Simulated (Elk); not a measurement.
# Hf: responses from an all-electron ground state

What do optics, loss spectra, masses and momentum densities look like from an all-electron calculation? Runs: reference run (Elk).

This is Hf in the bcc structure; at room conditions it is hcp.

Program: Elk 11.2.3 (patched build). Level of theory: DFT PBEsol, all-electron APW+lo, scalar-relativistic unless said. These are calculated values, not measurements.

3 further runs of the same task are left out: 3 set aside as unsound or not needed.

## 1. The starting structure

It takes space group Im-3m (No. 229, cubic). Conventional cell: a = 3.610 Å, b = 3.610 Å, c = 3.610 Å, α = 90.00°, β = 90.00°, γ = 90.00°. Hf (site symmetry m-3m) has 8 Hf at 3.13 Å as nearest neighbours.

As a file:

```xyz
1
Lattice="-1.8050 1.8050 1.8050 1.8050 -1.8050 1.8050 1.8050 1.8050 -1.8050" Properties=species:S:1:pos:R:3 pbc="T T T"
Hf    0.0000    0.0000    0.0000
```

Cartesian axes are those of the input's lattice vectors. The structure goes back to a database entry.

## 2. Reference run, ground state, Elk

Contents of elk.in:

```
tasks
  0

xctype
  22

rgkmax
  7.5

gmaxvr
  14.0

lmaxapw
  9

lmaxo
  7

lmaxi
  2

nrmtscf
  1.5

lradstp
  4

nempty
  5

epspot
  1e-06

epsengy
  0.0001

maxscl
  150

swidth
  0.001

sppath
  './'

avec
  -3.41095565495 3.41095565495 3.41095565495
  3.41095565495 -3.41095565495 3.41095565495
  3.41095565495 3.41095565495 -3.41095565495

atoms
  1
  'Hf.in'
  1
  0.000000000000 0.000000000000 0.000000000000   0.000 0.000 0.000

ngridk
  10 10 10
```

The species files are Elk's own, with muffin-tin radii of Hf 2.73 bohr.

The run is started by

```sh
OMP_NUM_THREADS=1 elk
```

The terminal shows:

```text
┌─────────────────────────────────┐
│ Elk code version 11.2.3 started │
└─────────────────────────────────┘

Info(readinput): the functional depends on the density's gradient
 twice the muffin-tin radial points are taken where nrmtscf is not given

┌──────────────────┐
│ Current task : 0 │
└──────────────────┘

┌──────────────────┐
│ Elk code stopped │
└──────────────────┘
```

INFO.OUT:

```text
┌─────────────────────────┐
│ Elk code version 11.2.3 │
└─────────────────────────┘

All units are atomic (Hartree, Bohr, etc.)

┌─────────────────────────────────────────────────┐
│ Ground-state run starting from atomic densities │
└─────────────────────────────────────────────────┘

Lattice vectors :
  -3.410955655       3.410955655       3.410955655
   3.410955655      -3.410955655       3.410955655
   3.410955655       3.410955655      -3.410955655

Reciprocal lattice vectors :
 -0.1215812796E-16  0.9210300489      0.9210300489
  0.9210300489     -0.1215812796E-16  0.9210300489
  0.9210300489      0.9210300489     -0.1215812796E-16

Unit cell volume      :    158.7406708
Brillouin zone volume :    1.562612859

Muffin-tin inner radius fraction :   0.1000000000E-01

Nuclei treated as point charges

Species : 1 (Hf)
 parameters loaded from : Hf.in
 name : hafnium
 nuclear charge    :   -72.00000000
 electronic charge :    72.00000000
 atomic mass :    325367.3659
 muffin-tin radius :    2.730000000
 number of radial points in muffin-tin :   1049
 inner part over the whole radius :   0.9611220979E-02
 number on inner part of muffin-tin    :    757
 approximate nuclear radius :   0.1000320365E-03
 number of mesh points to nuclear radius :    407
 atomic positions (lattice), magnetic fields (Cartesian) :
  1 :   0.00000000  0.00000000  0.00000000    0.00000000  0.00000000  0.00000000

Total number of atoms per unit cell :    1
Total muffin-tin volume :    85.22687223
 ratio of muffin-tin to unit cell volume :   0.5368937387

Spin treatment :
 spin-unpolarised

Number of Bravais lattice symmetries :   48
Number of crystal symmetries         :   48
Crystal has inversion symmetry
Real symmetric eigensolver will be used

k-point grid :     10    10    10
k-point offset :    0.000000000       0.000000000       0.000000000
k-point set is reduced with full crystal symmetry group
Total number of k-points :       47

Muffin-tin radius times maximum |G+k| :    7.500000000
 using average radius
Maximum |G+k| for APW functions       :    2.747252747
Maximum (1/2)|G+k|²                   :    3.773698829
Maximum |G| for potential and density :    14.00000000
Constant for pseudocharge density :   10
 order of it for each species :   17
 order of it for pair densities of each species (exact exchange by exxq0 0: 18) :   11
Radial integration step length :    4

G-vector grid sizes :     27    27    27
Number of G-vectors :     7395

Maximum angular momentum used for
 APW functions            :    9
 outer part of muffin-tin :    7
 inner part of muffin-tin :    2

Total nuclear charge    :   -72.00000000
Total core charge       :    46.00000000
Total valence charge    :    26.00000000
Total excess charge     :    0.000000000
Total electronic charge :    72.00000000

Effective Wigner radius, rₛ :   0.8074005393

Number of empty states         :      5
Total number of valence states :     19
Total number of core states    :     46

Third-order local-orbitals added for an l without core states : T
Total number of local-orbitals :     34

Exchange-correlation functional :     22     0     0
 PBEsol, Phys. Rev. Lett. 100, 136406 (2008)
 gradient requirement :    1
 generalised gradient approximation (GGA)

Smearing type :    3
 Fermi-Dirac
Smearing width :   0.1000000000E-02
Effective electronic temperature (K) :    315.7750248

Mixing type :    3
 Broyden mixing, J. Phys. A: Math. Gen. 17, L317 (1984)

Kohn-Sham potential initialised from atomic data

┌──────────────────────────────┐
│ Self-consistent loop started │
└──────────────────────────────┘

┌─────────────────┐
│ Loop number : 1 │
└─────────────────┘

Energies :
 Fermi                       :     0.18956333481979
 sum of occupied eigenvalues :     -9235.4420257646
 electron kinetic            :      16877.753760697
 core electron kinetic       :      16342.263938908
 Coulomb                     :     -31666.152322773
 Coulomb potential           :     -25715.901421854
 nuclear-nuclear             :     -1382.7346432184
 electron-nuclear            :     -34878.855711666
 Hartree                     :      4595.4380321107
 Madelung                    :     -18808.201611846
 xc potential                :     -397.29436460842
 exchange                    :     -300.21985326203
 correlation                 :     -4.8489957137251
 electron entropic           :    -0.18344574910118E-03
 total energy                :     -15093.467594497

Density of states at Fermi energy :    57.28084550
 (states/Hartree/unit cell)

Estimated indirect band gap :   0.1449128551E-02
 from k-point 13 to k-point 12
Estimated direct band gap   :   0.7320022970E-02
 at k-point 9

Charges :
 core                        :    46.00000000
 valence                     :    26.00000000
 interstitial                :    1.910832398
 muffin-tins (core leakage)
  species : 1 (Hf)
   atom 1                    :    70.08916760     ( -0.4758721204E-06)
 total in muffin-tins        :    70.08916760
 total calculated charge     :    72.00018372
 total charge                :    72.00000000
 error                       :   0.1837160175E-03

[... loops left out ...]

┌──────────────────┐
│ Loop number : 15 │
└──────────────────┘

Energies :
 Fermi                       :     0.29665248283088
 sum of occupied eigenvalues :     -9231.7824382335
 electron kinetic            :      16882.255775408
 core electron kinetic       :      16342.805432659
 Coulomb                     :     -31670.236699232
 Coulomb potential           :     -25711.994496654
 nuclear-nuclear             :     -1382.7346432184
 electron-nuclear            :     -34891.034588098
 Hartree                     :      4603.5325320842
 Madelung                    :     -18814.239450905
 xc potential                :     -402.04371698733
 exchange                    :     -300.44124110919
 correlation                 :     -4.8513612622786
 electron entropic           :    -0.14866203248366E-03
 total energy                :     -15093.273674858

Density of states at Fermi energy :    45.07320048
 (states/Hartree/unit cell)

Estimated indirect band gap :   0.1563666875E-02
 from k-point 12 to k-point 26
Estimated direct band gap   :   0.1016840588E-01
 at k-point 9

Charges :
 core                        :    46.00000000
 valence                     :    26.00000000
 interstitial                :    1.825343911
 muffin-tins (core leakage)
  species : 1 (Hf)
   atom 1                    :    70.17465609     ( -0.5094467710E-06)
 total in muffin-tins        :    70.17465609
 total calculated charge     :    72.00022321
 total charge                :    72.00000000
 error                       :   0.2232146034E-03

┌──────────────────────────────┐
│ Self-consistent loop stopped │
└──────────────────────────────┘

Wrote STATE.OUT
```

It took 6.4 s on 1 thread of Arm Neoverse V2, shared host; peak memory 0.05 GiB.

No gap on this mesh.

## 3. Reference run, fine mesh, Elk

Edit elk.in of step 2 so:

```diff
@@ -1,3 +1,4 @@
 tasks
-  0
+  1
+  120
 
@@ -28,3 +29,3 @@
 nempty
-  5
+  19
 
@@ -37,3 +38,3 @@
 maxscl
-  150
+  1
 
@@ -41,2 +42,8 @@
   0.001
+
+lorbcnd
+  .true.
+
+nxlo
+  3
 
@@ -57,2 +64,2 @@
 ngridk
-  10 10 10
+  20 20 20
```

The run is started by

```sh
OMP_NUM_THREADS=1 elk
```

Standard output:

```text
┌─────────────────────────────────┐
│ Elk code version 11.2.3 started │
└─────────────────────────────────┘

Info(readinput): the functional depends on the density's gradient
 twice the muffin-tin radial points are taken where nrmtscf is not given

┌──────────────────┐
│ Current task : 1 │
└──────────────────┘

┌────────────────────┐
│ Current task : 120 │
└────────────────────┘

Info(writepmat):
 momentum matrix elements written to file PMAT.OUT

┌──────────────────┐
│ Elk code stopped │
└──────────────────┘
```

INFO.OUT:

```text
┌─────────────────────────┐
│ Elk code version 11.2.3 │
└─────────────────────────┘

All units are atomic (Hartree, Bohr, etc.)

┌──────────────────────────────────────────┐
│ Ground-state run resuming from STATE.OUT │
└──────────────────────────────────────────┘

Lattice vectors :
  -3.410955655       3.410955655       3.410955655
   3.410955655      -3.410955655       3.410955655
   3.410955655       3.410955655      -3.410955655

Reciprocal lattice vectors :
 -0.1215812796E-16  0.9210300489      0.9210300489
  0.9210300489     -0.1215812796E-16  0.9210300489
  0.9210300489      0.9210300489     -0.1215812796E-16

Unit cell volume      :    158.7406708
Brillouin zone volume :    1.562612859

Muffin-tin inner radius fraction :   0.1000000000E-01

Nuclei treated as point charges

Species : 1 (Hf)
 parameters loaded from : Hf.in
 name : hafnium
 nuclear charge    :   -72.00000000
 electronic charge :    72.00000000
 atomic mass :    325367.3659
 muffin-tin radius :    2.730000000
 number of radial points in muffin-tin :   1049
 inner part over the whole radius :   0.9611220979E-02
 number on inner part of muffin-tin    :    757
 approximate nuclear radius :   0.1000320365E-03
 number of mesh points to nuclear radius :    407
 atomic positions (lattice), magnetic fields (Cartesian) :
  1 :   0.00000000  0.00000000  0.00000000    0.00000000  0.00000000  0.00000000

Total number of atoms per unit cell :    1
Total muffin-tin volume :    85.22687223
 ratio of muffin-tin to unit cell volume :   0.5368937387

Spin treatment :
 spin-unpolarised

Number of Bravais lattice symmetries :   48
Number of crystal symmetries         :   48
Crystal has inversion symmetry
Real symmetric eigensolver will be used

k-point grid :     20    20    20
k-point offset :    0.000000000       0.000000000       0.000000000
k-point set is reduced with full crystal symmetry group
Total number of k-points :      256

Muffin-tin radius times maximum |G+k| :    7.500000000
 using average radius
Maximum |G+k| for APW functions       :    2.747252747
Maximum (1/2)|G+k|²                   :    3.773698829
Maximum |G| for potential and density :    14.00000000
Constant for pseudocharge density :   10
 order of it for each species :   17
 order of it for pair densities of each species (exact exchange by exxq0 0: 18) :   11
Radial integration step length :    4

G-vector grid sizes :     27    27    27
Number of G-vectors :     7395

Maximum angular momentum used for
 APW functions            :    9
 outer part of muffin-tin :    7
 inner part of muffin-tin :    2

Total nuclear charge    :   -72.00000000
Total core charge       :    46.00000000
Total valence charge    :    26.00000000
Total excess charge     :    0.000000000
Total electronic charge :    72.00000000

Effective Wigner radius, rₛ :   0.8074005393

Number of empty states         :     19
Total number of valence states :     33
Total number of core states    :     46

Conduction state local-orbitals added automatically
Third-order local-orbitals added for an l without core states : F
Total number of local-orbitals :    124

Exchange-correlation functional :     22     0     0
 PBEsol, Phys. Rev. Lett. 100, 136406 (2008)
 gradient requirement :    1
 generalised gradient approximation (GGA)

Smearing type :    3
 Fermi-Dirac
Smearing width :   0.1000000000E-02
Effective electronic temperature (K) :    315.7750248

Mixing type :    3
 Broyden mixing, J. Phys. A: Math. Gen. 17, L317 (1984)

Potential read in from STATE.OUT

┌──────────────────────────────┐
│ Self-consistent loop started │
└──────────────────────────────┘

┌─────────────────┐
│ Loop number : 1 │
└─────────────────┘

Reached self-consistent loops maximum

Energies :
 Fermi                       :     0.29649116269592
 sum of occupied eigenvalues :     -9231.7824215664
 electron kinetic            :      16882.315914553
 core electron kinetic       :      16342.804501932
 Coulomb                     :     -31670.294505612
 Coulomb potential           :     -25711.914807315
 nuclear-nuclear             :     -1382.7346432184
 electron-nuclear            :     -34891.220255107
 Hartree                     :      4603.6603927131
 Madelung                    :     -18814.337101955
 xc potential                :     -402.18352880452
 exchange                    :     -300.44465222837
 correlation                 :     -4.8514016386546
 electron entropic           :    -0.19757940561791E-03
 total energy                :     -15093.274842505

Density of states at Fermi energy :    60.58336386
 (states/Hartree/unit cell)

Estimated indirect band gap :   0.4072710831E-03
 from k-point 17 to k-point 37
Estimated direct band gap   :   0.7238689603E-02
 at k-point 156

Charges :
 core                        :    46.00000000
 valence                     :    26.00000000
 interstitial                :    1.823924845
 muffin-tins (core leakage)
  species : 1 (Hf)
   atom 1                    :    70.17607516     ( -0.5094483200E-06)
 total in muffin-tins        :    70.17607516
 total calculated charge     :    72.00025683
 total charge                :    72.00000000
 error                       :   0.2568296818E-03

┌──────────────────────────────┐
│ Self-consistent loop stopped │
└──────────────────────────────┘
```

Wall time 10 s (1 thread of Arm Neoverse V2, shared host); peak memory 0.09 GiB.

No gap on this mesh.

## 4. Reference run, optics, Elk

Edit elk.in of step 3 so:

```diff
@@ -1,4 +1,3 @@
 tasks
-  1
-  120
+  121
 
@@ -38,6 +37,6 @@
 maxscl
-  1
+  150
 
 swidth
-  0.001
+  0.004
 
@@ -48,2 +47,5 @@
   3
+
+intraband
+  .true.
 
@@ -65 +67,10 @@
   20 20 20
+
+wplot
+  150 100 0
+  0.007350 1.109830
+
+optcomp
+  1 1
+  2 2
+  3 3
```

The run is started by

```sh
OMP_NUM_THREADS=1 elk
```

The terminal shows:

```text
┌─────────────────────────────────┐
│ Elk code version 11.2.3 started │
└─────────────────────────────────┘

Info(readinput): the functional depends on the density's gradient
 twice the muffin-tin radial points are taken where nrmtscf is not given

┌────────────────────┐
│ Current task : 121 │
└────────────────────┘

Info(dielectric):
 dielectric tensor written to EPSILON_ij.OUT
 optical conductivity written to SIGMA_ij.OUT
 plasma frequency written to PLASMA_ij.OUT
 for components
  i = 1, j = 1
  i = 2, j = 2
  i = 3, j = 3

┌──────────────────┐
│ Elk code stopped │
└──────────────────┘
```

It took 29 s on 1 thread of Arm Neoverse V2, shared host; peak memory 0.04 GiB.

Dielectric function (independent particles; smoothed further over energy, so single values depart from the program's file; independent particles, no excitons); n, R and the loss function are for light polarised along x:

```tsv
E (eV)	Re εxx	Im εxx	n	R	loss
1.0	-39.47	22.01	1.69	0.863	0.011
2.2	1.17	7.68	2.11	0.349	0.127
3.4	2.88	11.67	2.73	0.409	0.081
4.6	0.46	11.52	2.45	0.438	0.087
5.8	-3.68	6.05	1.30	0.512	0.121
7.0	-1.95	4.95	1.30	0.418	0.175
8.2	-1.97	3.90	1.09	0.421	0.204
9.4	-1.56	2.55	0.85	0.404	0.286
10.6	-0.91	1.95	0.79	0.333	0.422
11.8	-0.88	2.28	0.89	0.321	0.381
13.0	-1.10	1.07	0.47	0.461	0.456
14.2	-0.53	0.65	0.39	0.399	0.929
15.4	-0.05	0.56	0.51	0.213	1.758
16.6	-0.15	0.65	0.51	0.241	1.462
17.8	0.19	0.29	0.52	0.129	2.398
19.0	0.38	0.25	0.65	0.059	1.199
20.2	0.55	0.22	0.76	0.026	0.628
21.4	0.68	0.17	0.83	0.012	0.352
22.6	0.84	0.17	0.92	0.004	0.239
23.8	0.92	0.20	0.96	0.003	0.230
25.0	1.03	0.15	1.02	0.002	0.141
26.2	1.19	0.16	1.09	0.003	0.114
27.4	1.34	0.14	1.16	0.006	0.079
28.6	1.65	0.15	1.29	0.016	0.056
29.8	2.45	0.41	1.57	0.052	0.067
```

## 5. Reference run, nesting, Elk

Edit elk.in of step 4 so:

```diff
@@ -1,3 +1,4 @@
 tasks
-  121
+  105
+  10
 
@@ -48,5 +49,2 @@
 
-intraband
-  .true.
-
 sppath
@@ -69,8 +67,3 @@
 wplot
-  150 100 0
-  0.007350 1.109830
-
-optcomp
-  1 1
-  2 2
-  3 3
+  120 100 1
+  -0.3 0.3
```

The run is started by

```sh
OMP_NUM_THREADS=1 elk
```

Standard output:

```text
┌─────────────────────────────────┐
│ Elk code version 11.2.3 started │
└─────────────────────────────────┘

Info(readinput): the functional depends on the density's gradient
 twice the muffin-tin radial points are taken where nrmtscf is not given

┌────────────────────┐
│ Current task : 105 │
└────────────────────┘

Info(nesting):
 Nesting function N(q) written to NEST3D.OUT for plotting

 Total integrated nesting per unit volume written to NESTING.OUT

┌───────────────────┐
│ Current task : 10 │
└───────────────────┘

Info(writedos):
 Total density of states written to TDOS.OUT

 Partial density of states written to PDOS_Sss_Aaaaa.OUT
 for all species and atoms

 Spin-quantisation axis :    0.000000000       0.000000000       1.000000000

 Eigenvalues of a random matrix symmetrised with the site
 symmetries in the Yₗₘ basis written to ELMIREP.OUT for all
 species and atoms. Degenerate eigenvalues correspond to
 irreducible representations of each site symmetry group

 Interstitial density of states written to IDOS.OUT

 Fermi energy is at zero in plots

 DOS units are states/Hartree/unit cell

┌──────────────────┐
│ Elk code stopped │
└──────────────────┘
```

Run time: 23 s. Hardware: 1 thread of Arm Neoverse V2, shared host; peak memory 0.09 GiB.

Nesting function over its mean along lines of the zone:

```tsv
line	values
Γ–H	2.14 1.54 1.16 1.11 1.06 0.93 1.02 1.10 1.13 1.30 1.53
H–N	1.53 1.38 1.20 1.09 1.03 1.02 1.02 0.99 1.00 1.04 1.06
N–Γ	1.06 1.05 1.01 1.01 1.02 1.05 1.10 1.18 1.37 1.77 2.14
Γ–P	2.14 1.26 1.04 0.90 1.00 1.06
P–H	1.06 1.08 0.96 0.98 1.15 1.53
P–N	1.06 1.02 0.95 0.95 0.98 1.06
```

(Continued in part 2 of 2.)
